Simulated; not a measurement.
# AsH₂ (doublet): B3LYP, CAM-B3LYP, wB97M-V over a scan of the scale of all distances, cc-pVDZ

Aim: run AsH₂ (doublet) with these functionals over a scan of the scale of all distances, and hold them against the top wave-function level at the same points.

Method: cc-pVDZ, all electrons in the functionals; program: unnamed code, Gaussian basis.

To be run: B3LYP, CAM-B3LYP, wB97M-V, at 0.896; 1.000; 1.133; 1.299; 1.496; 1.760; 1.999; 2.356.

22 further runs of the same task are left out: 4 for a known fault of the program, 12 that didn't finish, 6 set aside as unsound or not needed.

### 1 The system

The geometry derives from a PBE0/def2-TZVP stationary point (not a proven minimum). All distances are scaled together. No spin-orbit coupling is included. The filled d shell of As may be among the frozen orbitals whatever the setting's name suggests; the logs give the count.

3 atoms, charge 0, spin multiplicity 2.

Atoms are counted from 1 here; the program's logs count them from 0.

Bond lengths: As1–H2 1.526 Å, As1–H3 1.526 Å. Angles: H2–As1–H3 90.7°.

No dispersion term is added; wB97M-V holds VV10 nonlocal correlation. B3LYP takes the VWN-RPA correlation.

The geometry shown and the zero of energy belong to the point 1.000. The yardstick, FCI, and other wave-function levels (R restricted, U unrestricted, valence and pair active spaces) come from earlier runs.

### 2 B3LYP, 0.896

Contents of in.yaml:

```yaml
crystal:
  periodic: [false, false, false]
  atoms:
    - {symbol: As, position_ang: [0.000000, -0.025181, 0.000000]}
    - {symbol: H, position_ang: [0.000000, 0.935872, -0.972963]}
    - {symbol: H, position_ang: [0.000000, 0.935865, 0.972970]}
basis:
  gaussian: {orbitals: cc-pVDZ}
magnetization: {spin_polarized: true, initial_magnetization: 1}
hamiltonian: {xc: {name: B3LYP}}
```

On the command line:

```sh
dft run in.yaml --threads 1 --pin off --events-out ev --progress --plain --max-ram 2393MiB
```

What it wrote, cut to the lines that bear on the results:

```text
Functional definition: B3LYP
  name "B3LYP"
  cite "Stephens, Devlin, Chabalowski & Frisch, J. Phys. Chem. 98, 11623 (1994) doi:10.1021/j100096a001"
  cite "Becke, Phys. Rev. A 38, 3098 (1988) doi:10.1103/PhysRevA.38.3098"
  cite "Lee, Yang & Parr, Phys. Rev. B 37, 785 (1988) doi:10.1103/PhysRevB.37.785"
  cite "Vosko, Wilk & Nusair, Can. J. Phys. 58, 1200 (1980) doi:10.1139/p80-159"
[...]
415 factors; integrals over basis functions are off by at most 1.0e-3 eV
[...]
mean field -60872.62906944 eV, -2237.0278573519 hartree, gradient 1.7e-5 eV, S^2 0.752456; 0 other end points of the search recorded, 0 dependent functions left out
reference -60872.62921986 eV, -2237.0278628797 hartree; 18, 17 occupied and 19, 20 virtual orbitals, 415 factors
Total energy: -60872.62921986 eV, -2237.0278628797 hartree
```

It took 1.1 s on 1 thread of Arm Neoverse V1, shared host.

From the report: ⟨S²⟩ of the determinant 0.752 (pure doublet: 0.75).

### 3 B3LYP, 1.000

Contents of in.yaml:

```yaml
crystal:
  periodic: [false, false, false]
  atoms:
    - {symbol: As, position_ang: [0.000000, -0.028104, 0.000000]}
    - {symbol: H, position_ang: [0.000000, 1.044500, -1.085896]}
    - {symbol: H, position_ang: [0.000000, 1.044492, 1.085904]}
basis:
  gaussian: {orbitals: cc-pVDZ}
magnetization: {spin_polarized: true, initial_magnetization: 1}
hamiltonian: {xc: {name: B3LYP}}
```

Launched as before.

What it wrote, cut to the lines that bear on the results:

```text
Functional definition: B3LYP
  name "B3LYP"
  cite "Stephens, Devlin, Chabalowski & Frisch, J. Phys. Chem. 98, 11623 (1994) doi:10.1021/j100096a001"
  cite "Becke, Phys. Rev. A 38, 3098 (1988) doi:10.1103/PhysRevA.38.3098"
  cite "Lee, Yang & Parr, Phys. Rev. B 37, 785 (1988) doi:10.1103/PhysRevB.37.785"
  cite "Vosko, Wilk & Nusair, Can. J. Phys. 58, 1200 (1980) doi:10.1139/p80-159"
[...]
417 factors; integrals over basis functions are off by at most 7.0e-4 eV
[...]
mean field -60873.27943575 eV, -2237.0517578729 hartree, gradient 3.0e-5 eV, S^2 0.752738; 0 other end points of the search recorded, 0 dependent functions left out
reference -60873.27959189 eV, -2237.0517636110 hartree; 18, 17 occupied and 19, 20 virtual orbitals, 417 factors
Total energy: -60873.27959189 eV, -2237.0517636110 hartree
```

Wall time 1.1 s (1 thread of Arm Neoverse V1, shared host).

From the report: ⟨S²⟩ of the determinant 0.753 (pure doublet: 0.75).

### 4 B3LYP, 1.133

Contents of in.yaml:

```yaml
crystal:
  periodic: [false, false, false]
  atoms:
    - {symbol: As, position_ang: [0.000000, -0.031842, 0.000000]}
    - {symbol: H, position_ang: [0.000000, 1.183419, -1.230321]}
    - {symbol: H, position_ang: [0.000000, 1.183410, 1.230329]}
basis:
  gaussian: {orbitals: cc-pVDZ}
magnetization: {spin_polarized: true, initial_magnetization: 1}
hamiltonian: {xc: {name: B3LYP}}
```

The command is unchanged.

What it wrote, cut to the lines that bear on the results:

```text
Functional definition: B3LYP
  name "B3LYP"
  cite "Stephens, Devlin, Chabalowski & Frisch, J. Phys. Chem. 98, 11623 (1994) doi:10.1021/j100096a001"
  cite "Becke, Phys. Rev. A 38, 3098 (1988) doi:10.1103/PhysRevA.38.3098"
  cite "Lee, Yang & Parr, Phys. Rev. B 37, 785 (1988) doi:10.1103/PhysRevB.37.785"
  cite "Vosko, Wilk & Nusair, Can. J. Phys. 58, 1200 (1980) doi:10.1139/p80-159"
[...]
417 factors; integrals over basis functions are off by at most 8.6e-4 eV
[...]
mean field -60872.81792471 eV, -2237.0347976552 hartree, gradient 2.8e-5 eV, S^2 0.753713; 0 other end points of the search recorded, 0 dependent functions left out
reference -60872.81809158 eV, -2237.0348037877 hartree; 18, 17 occupied and 19, 20 virtual orbitals, 417 factors
Total energy: -60872.81809158 eV, -2237.0348037877 hartree
```

It took 1 s on 1 thread of Arm Neoverse V1, shared host.

From the report: ⟨S²⟩ of the determinant 0.754 (pure doublet: 0.75).

From 1.000: +44.5 kJ/mol.

### 5 B3LYP, 1.299

Contents of in.yaml:

```yaml
crystal:
  periodic: [false, false, false]
  atoms:
    - {symbol: As, position_ang: [0.000000, -0.036507, 0.000000]}
    - {symbol: H, position_ang: [0.000000, 1.356806, -1.410579]}
    - {symbol: H, position_ang: [0.000000, 1.356796, 1.410589]}
basis:
  gaussian: {orbitals: cc-pVDZ}
magnetization: {spin_polarized: true, initial_magnetization: 1}
hamiltonian: {xc: {name: B3LYP}}
```

The command is unchanged.

What it wrote, cut to the lines that bear on the results:

```text
Functional definition: B3LYP
  name "B3LYP"
  cite "Stephens, Devlin, Chabalowski & Frisch, J. Phys. Chem. 98, 11623 (1994) doi:10.1021/j100096a001"
  cite "Becke, Phys. Rev. A 38, 3098 (1988) doi:10.1103/PhysRevA.38.3098"
  cite "Lee, Yang & Parr, Phys. Rev. B 37, 785 (1988) doi:10.1103/PhysRevB.37.785"
  cite "Vosko, Wilk & Nusair, Can. J. Phys. 58, 1200 (1980) doi:10.1139/p80-159"
[...]
421 factors; integrals over basis functions are off by at most 4.8e-4 eV
[...]
mean field -60871.46949178 eV, -2236.9852436588 hartree, gradient 2.5e-5 eV, S^2 0.759621; 0 other end points of the search recorded, 0 dependent functions left out
reference -60871.46967210 eV, -2236.9852502857 hartree; 18, 17 occupied and 19, 20 virtual orbitals, 421 factors
Total energy: -60871.46967210 eV, -2236.9852502857 hartree
```

It took 1.2 s on 1 thread of Arm Neoverse V1, shared host.

From the report: ⟨S²⟩ of the determinant 0.760 (pure doublet: 0.75).

From 1.000: +174.6 kJ/mol.

### 6 B3LYP, 1.496

Contents of in.yaml:

```yaml
crystal:
  periodic: [false, false, false]
  atoms:
    - {symbol: As, position_ang: [0.000000, -0.042043, 0.000000]}
    - {symbol: H, position_ang: [0.000000, 1.562572, -1.624501]}
    - {symbol: H, position_ang: [0.000000, 1.562561, 1.624512]}
basis:
  gaussian: {orbitals: cc-pVDZ}
magnetization: {spin_polarized: true, initial_magnetization: 1}
hamiltonian: {xc: {name: B3LYP}}
```

Launched as before.

What it wrote, cut to the lines that bear on the results:

```text
Functional definition: B3LYP
  name "B3LYP"
  cite "Stephens, Devlin, Chabalowski & Frisch, J. Phys. Chem. 98, 11623 (1994) doi:10.1021/j100096a001"
  cite "Becke, Phys. Rev. A 38, 3098 (1988) doi:10.1103/PhysRevA.38.3098"
  cite "Lee, Yang & Parr, Phys. Rev. B 37, 785 (1988) doi:10.1103/PhysRevB.37.785"
  cite "Vosko, Wilk & Nusair, Can. J. Phys. 58, 1200 (1980) doi:10.1139/p80-159"
[...]
416 factors; integrals over basis functions are off by at most 1.2e-3 eV
[...]
mean field -60869.70169258 eV, -2236.9202782368 hartree, gradient 4.1e-5 eV, S^2 0.892764; 3 other end points of the search recorded, 0 dependent functions left out
reference -60869.70188827 eV, -2236.9202854282 hartree; 18, 17 occupied and 19, 20 virtual orbitals, 416 factors
Total energy: -60869.70188827 eV, -2236.9202854282 hartree
```

It took 1.7 s on 1 thread of Arm Neoverse V1, shared host.

From the report: ⟨S²⟩ of the determinant 0.893 (pure doublet: 0.75).

From 1.000: +345.2 kJ/mol.

### 7 B3LYP, 1.760

Contents of in.yaml:

```yaml
crystal:
  periodic: [false, false, false]
  atoms:
    - {symbol: As, position_ang: [0.000000, -0.049463, 0.000000]}
    - {symbol: H, position_ang: [0.000000, 1.838320, -1.911178]}
    - {symbol: H, position_ang: [0.000000, 1.838307, 1.911190]}
basis:
  gaussian: {orbitals: cc-pVDZ}
magnetization: {spin_polarized: true, initial_magnetization: 1}
hamiltonian: {xc: {name: B3LYP}}
```

Launched as before.

What it wrote, cut to the lines that bear on the results:

```text
Functional definition: B3LYP
  name "B3LYP"
  cite "Stephens, Devlin, Chabalowski & Frisch, J. Phys. Chem. 98, 11623 (1994) doi:10.1021/j100096a001"
  cite "Becke, Phys. Rev. A 38, 3098 (1988) doi:10.1103/PhysRevA.38.3098"
  cite "Lee, Yang & Parr, Phys. Rev. B 37, 785 (1988) doi:10.1103/PhysRevB.37.785"
  cite "Vosko, Wilk & Nusair, Can. J. Phys. 58, 1200 (1980) doi:10.1139/p80-159"
[...]
417 factors; integrals over basis functions are off by at most 5.0e-4 eV
[...]
mean field -60868.13563425 eV, -2236.8627266545 hartree, gradient 9.2e-6 eV, S^2 1.871571; 6 other end points of the search recorded, 0 dependent functions left out
reference -60868.13585225 eV, -2236.8627346659 hartree; 18, 17 occupied and 19, 20 virtual orbitals, 417 factors
Total energy: -60868.13585225 eV, -2236.8627346659 hartree
```

Wall time 5 s (1 thread of Arm Neoverse V1, shared host).

From the report: ⟨S²⟩ of the determinant 1.872 (pure doublet: 0.75). The determinant is far from a pure spin state, so its energy mixes those of several spin states (harmless only where they are near-degenerate, as at dissociation).

From 1.000: +496.3 kJ/mol.

### 8 B3LYP, 1.999

Contents of in.yaml:

```yaml
crystal:
  periodic: [false, false, false]
  atoms:
    - {symbol: As, position_ang: [0.000000, -0.056179, 0.000000]}
    - {symbol: H, position_ang: [0.000000, 2.087956, -2.170707]}
    - {symbol: H, position_ang: [0.000000, 2.087940, 2.170721]}
basis:
  gaussian: {orbitals: cc-pVDZ}
magnetization: {spin_polarized: true, initial_magnetization: 1}
hamiltonian: {xc: {name: B3LYP}}
```

Launched as before.

What it wrote, cut to the lines that bear on the results:

```text
Functional definition: B3LYP
  name "B3LYP"
  cite "Stephens, Devlin, Chabalowski & Frisch, J. Phys. Chem. 98, 11623 (1994) doi:10.1021/j100096a001"
  cite "Becke, Phys. Rev. A 38, 3098 (1988) doi:10.1103/PhysRevA.38.3098"
  cite "Lee, Yang & Parr, Phys. Rev. B 37, 785 (1988) doi:10.1103/PhysRevB.37.785"
  cite "Vosko, Wilk & Nusair, Can. J. Phys. 58, 1200 (1980) doi:10.1139/p80-159"
[...]
419 factors; integrals over basis functions are off by at most 2.2e-4 eV
[...]
mean field -60867.53834348 eV, -2236.8407766235 hartree, gradient 1.9e-5 eV, S^2 2.394293; 8 other end points of the search recorded, 0 dependent functions left out
reference -60867.53857729 eV, -2236.8407852160 hartree; 18, 17 occupied and 19, 20 virtual orbitals, 419 factors
Total energy: -60867.53857729 eV, -2236.8407852160 hartree
```

Run time: 6 s. Hardware: 1 thread of Arm Neoverse V1, shared host.

From the report: ⟨S²⟩ of the determinant 2.394 (pure doublet: 0.75). The determinant is far from a pure spin state, so its energy mixes those of several spin states (harmless only where they are near-degenerate, as at dissociation).

From 1.000: +553.9 kJ/mol.

### 9 B3LYP, 2.356

Contents of in.yaml:

```yaml
crystal:
  periodic: [false, false, false]
  atoms:
    - {symbol: As, position_ang: [0.000000, -0.066212, 0.000000]}
    - {symbol: H, position_ang: [0.000000, 2.460842, -2.558372]}
    - {symbol: H, position_ang: [0.000000, 2.460824, 2.558389]}
basis:
  gaussian: {orbitals: cc-pVDZ}
magnetization: {spin_polarized: true, initial_magnetization: 1}
hamiltonian: {xc: {name: B3LYP}}
```

Launched as before.

What it wrote, cut to the lines that bear on the results:

```text
Functional definition: B3LYP
  name "B3LYP"
  cite "Stephens, Devlin, Chabalowski & Frisch, J. Phys. Chem. 98, 11623 (1994) doi:10.1021/j100096a001"
  cite "Becke, Phys. Rev. A 38, 3098 (1988) doi:10.1103/PhysRevA.38.3098"
  cite "Lee, Yang & Parr, Phys. Rev. B 37, 785 (1988) doi:10.1103/PhysRevB.37.785"
  cite "Vosko, Wilk & Nusair, Can. J. Phys. 58, 1200 (1980) doi:10.1139/p80-159"
[...]
419 factors; integrals over basis functions are off by at most 2.2e-4 eV
[...]
mean field -60867.22601510 eV, -2236.8292987675 hartree, gradient 4.0e-5 eV, S^2 2.668321; 6 other end points of the search recorded, 0 dependent functions left out
reference -60867.22626860 eV, -2236.8293080834 hartree; 18, 17 occupied and 19, 20 virtual orbitals, 419 factors
Total energy: -60867.22626860 eV, -2236.8293080834 hartree
```

It took 7 s on 1 thread of Arm Neoverse V1, shared host.

From the report: ⟨S²⟩ of the determinant 2.668 (pure doublet: 0.75). The determinant is far from a pure spin state, so its energy mixes those of several spin states (harmless only where they are near-degenerate, as at dissociation).

From 1.000: +584.1 kJ/mol.

### 10 CAM-B3LYP, 0.896

Contents of in.yaml:

```yaml
crystal:
  periodic: [false, false, false]
  atoms:
    - {symbol: As, position_ang: [0.000000, -0.025181, 0.000000]}
    - {symbol: H, position_ang: [0.000000, 0.935872, -0.972963]}
    - {symbol: H, position_ang: [0.000000, 0.935865, 0.972970]}
basis:
  gaussian: {orbitals: cc-pVDZ}
magnetization: {spin_polarized: true, initial_magnetization: 1}
hamiltonian: {xc: {name: CAM-B3LYP}}
```

Launched as before.

What it wrote, cut to the lines that bear on the results:

```text
Functional definition: CAM-B3LYP
  name "CAM-B3LYP"
  cite "Yanai, Tew & Handy, Chem. Phys. Lett. 393, 51 (2004) doi:10.1016/j.cplett.2004.06.011"
  cite "Iikura, Tsuneda, Yanai & Hirao, J. Chem. Phys. 115, 3540 (2001) doi:10.1063/1.1383587"
  cite "Becke, Phys. Rev. A 38, 3098 (1988) doi:10.1103/PhysRevA.38.3098"
  cite "Lee, Yang & Parr, Phys. Rev. B 37, 785 (1988) doi:10.1103/PhysRevB.37.785"
[...]
415 factors; integrals over basis functions are off by at most 1.0e-3 eV
124 factors; integrals over basis functions are off by at most 3.9e-6 eV
[...]
mean field -60874.69834971 eV, -2237.1039019994 hartree, gradient 5.5e-5 eV, S^2 0.752907; 0 other end points of the search recorded, 0 dependent functions left out
reference -60874.69842282 eV, -2237.1039046861 hartree; 18, 17 occupied and 19, 20 virtual orbitals, 415 factors
Total energy: -60874.69842282 eV, -2237.1039046861 hartree
```

It took 1.4 s on 1 thread of Arm Neoverse V1, shared host.

From the report: ⟨S²⟩ of the determinant 0.753 (pure doublet: 0.75).

### 11 CAM-B3LYP, 1.000

Contents of in.yaml:

```yaml
crystal:
  periodic: [false, false, false]
  atoms:
    - {symbol: As, position_ang: [0.000000, -0.028104, 0.000000]}
    - {symbol: H, position_ang: [0.000000, 1.044500, -1.085896]}
    - {symbol: H, position_ang: [0.000000, 1.044492, 1.085904]}
basis:
  gaussian: {orbitals: cc-pVDZ}
magnetization: {spin_polarized: true, initial_magnetization: 1}
hamiltonian: {xc: {name: CAM-B3LYP}}
```

The command is unchanged.

What it wrote, cut to the lines that bear on the results:

```text
Functional definition: CAM-B3LYP
  name "CAM-B3LYP"
  cite "Yanai, Tew & Handy, Chem. Phys. Lett. 393, 51 (2004) doi:10.1016/j.cplett.2004.06.011"
  cite "Iikura, Tsuneda, Yanai & Hirao, J. Chem. Phys. 115, 3540 (2001) doi:10.1063/1.1383587"
  cite "Becke, Phys. Rev. A 38, 3098 (1988) doi:10.1103/PhysRevA.38.3098"
  cite "Lee, Yang & Parr, Phys. Rev. B 37, 785 (1988) doi:10.1103/PhysRevB.37.785"
[...]
417 factors; integrals over basis functions are off by at most 7.0e-4 eV
124 factors; integrals over basis functions are off by at most 6.5e-6 eV
[...]
mean field -60875.30389252 eV, -2237.1261552871 hartree, gradient 1.2e-5 eV, S^2 0.753141; 0 other end points of the search recorded, 0 dependent functions left out
reference -60875.30396851 eV, -2237.1261580797 hartree; 18, 17 occupied and 19, 20 virtual orbitals, 417 factors
Total energy: -60875.30396851 eV, -2237.1261580797 hartree
```

Run time: 1.2 s. Hardware: 1 thread of Arm Neoverse V1, shared host.

From the report: ⟨S²⟩ of the determinant 0.753 (pure doublet: 0.75).

### 12 CAM-B3LYP, 1.133

Contents of in.yaml:

```yaml
crystal:
  periodic: [false, false, false]
  atoms:
    - {symbol: As, position_ang: [0.000000, -0.031842, 0.000000]}
    - {symbol: H, position_ang: [0.000000, 1.183419, -1.230321]}
    - {symbol: H, position_ang: [0.000000, 1.183410, 1.230329]}
basis:
  gaussian: {orbitals: cc-pVDZ}
magnetization: {spin_polarized: true, initial_magnetization: 1}
hamiltonian: {xc: {name: CAM-B3LYP}}
```

The command is unchanged.

What it wrote, cut to the lines that bear on the results:

```text
Functional definition: CAM-B3LYP
  name "CAM-B3LYP"
  cite "Yanai, Tew & Handy, Chem. Phys. Lett. 393, 51 (2004) doi:10.1016/j.cplett.2004.06.011"
  cite "Iikura, Tsuneda, Yanai & Hirao, J. Chem. Phys. 115, 3540 (2001) doi:10.1063/1.1383587"
  cite "Becke, Phys. Rev. A 38, 3098 (1988) doi:10.1103/PhysRevA.38.3098"
  cite "Lee, Yang & Parr, Phys. Rev. B 37, 785 (1988) doi:10.1103/PhysRevB.37.785"
[...]
417 factors; integrals over basis functions are off by at most 8.6e-4 eV
124 factors; integrals over basis functions are off by at most 6.9e-6 eV
[...]
mean field -60874.76996556 eV, -2237.1065338334 hartree, gradient 3.6e-5 eV, S^2 0.754081; 0 other end points of the search recorded, 0 dependent functions left out
reference -60874.77004694 eV, -2237.1065368240 hartree; 18, 17 occupied and 19, 20 virtual orbitals, 417 factors
Total energy: -60874.77004694 eV, -2237.1065368240 hartree
```

Run time: 1.2 s. Hardware: 1 thread of Arm Neoverse V1, shared host.

From the report: ⟨S²⟩ of the determinant 0.754 (pure doublet: 0.75).

From 1.000: +51.5 kJ/mol.

### 13 CAM-B3LYP, 1.299

Contents of in.yaml:

```yaml
crystal:
  periodic: [false, false, false]
  atoms:
    - {symbol: As, position_ang: [0.000000, -0.036507, 0.000000]}
    - {symbol: H, position_ang: [0.000000, 1.356806, -1.410579]}
    - {symbol: H, position_ang: [0.000000, 1.356796, 1.410589]}
basis:
  gaussian: {orbitals: cc-pVDZ}
magnetization: {spin_polarized: true, initial_magnetization: 1}
hamiltonian: {xc: {name: CAM-B3LYP}}
```

Launched as before.

What it wrote, cut to the lines that bear on the results:

```text
Functional definition: CAM-B3LYP
  name "CAM-B3LYP"
  cite "Yanai, Tew & Handy, Chem. Phys. Lett. 393, 51 (2004) doi:10.1016/j.cplett.2004.06.011"
  cite "Iikura, Tsuneda, Yanai & Hirao, J. Chem. Phys. 115, 3540 (2001) doi:10.1063/1.1383587"
  cite "Becke, Phys. Rev. A 38, 3098 (1988) doi:10.1103/PhysRevA.38.3098"
  cite "Lee, Yang & Parr, Phys. Rev. B 37, 785 (1988) doi:10.1103/PhysRevB.37.785"
[...]
421 factors; integrals over basis functions are off by at most 4.8e-4 eV
124 factors; integrals over basis functions are off by at most 1.1e-5 eV
[...]
mean field -60873.31298165 eV, -2237.0529906621 hartree, gradient 2.5e-5 eV, S^2 0.762087; 0 other end points of the search recorded, 0 dependent functions left out
reference -60873.31306994 eV, -2237.0529939068 hartree; 18, 17 occupied and 19, 20 virtual orbitals, 421 factors
Total energy: -60873.31306994 eV, -2237.0529939068 hartree
```

Wall time 1.4 s (1 thread of Arm Neoverse V1, shared host).

From the report: ⟨S²⟩ of the determinant 0.762 (pure doublet: 0.75).

From 1.000: +192.1 kJ/mol.

### 14 CAM-B3LYP, 1.496

Contents of in.yaml:

```yaml
crystal:
  periodic: [false, false, false]
  atoms:
    - {symbol: As, position_ang: [0.000000, -0.042043, 0.000000]}
    - {symbol: H, position_ang: [0.000000, 1.562572, -1.624501]}
    - {symbol: H, position_ang: [0.000000, 1.562561, 1.624512]}
basis:
  gaussian: {orbitals: cc-pVDZ}
magnetization: {spin_polarized: true, initial_magnetization: 1}
hamiltonian: {xc: {name: CAM-B3LYP}}
```

Same command.

What it wrote, cut to the lines that bear on the results:

```text
Functional definition: CAM-B3LYP
  name "CAM-B3LYP"
  cite "Yanai, Tew & Handy, Chem. Phys. Lett. 393, 51 (2004) doi:10.1016/j.cplett.2004.06.011"
  cite "Iikura, Tsuneda, Yanai & Hirao, J. Chem. Phys. 115, 3540 (2001) doi:10.1063/1.1383587"
  cite "Becke, Phys. Rev. A 38, 3098 (1988) doi:10.1103/PhysRevA.38.3098"
  cite "Lee, Yang & Parr, Phys. Rev. B 37, 785 (1988) doi:10.1103/PhysRevB.37.785"
[...]
416 factors; integrals over basis functions are off by at most 1.2e-3 eV
124 factors; integrals over basis functions are off by at most 1.7e-5 eV
[...]
mean field -60871.45374580 eV, -2236.9846650050 hartree, gradient 9.7e-6 eV, S^2 1.105439; 3 other end points of the search recorded, 0 dependent functions left out
reference -60871.45384156 eV, -2236.9846685241 hartree; 18, 17 occupied and 19, 20 virtual orbitals, 416 factors
Total energy: -60871.45384156 eV, -2236.9846685241 hartree
```

It took 2.1 s on 1 thread of Arm Neoverse V1, shared host.

From the report: ⟨S²⟩ of the determinant 1.105 (pure doublet: 0.75).

From 1.000: +371.5 kJ/mol.

[end of part 1 of 3]
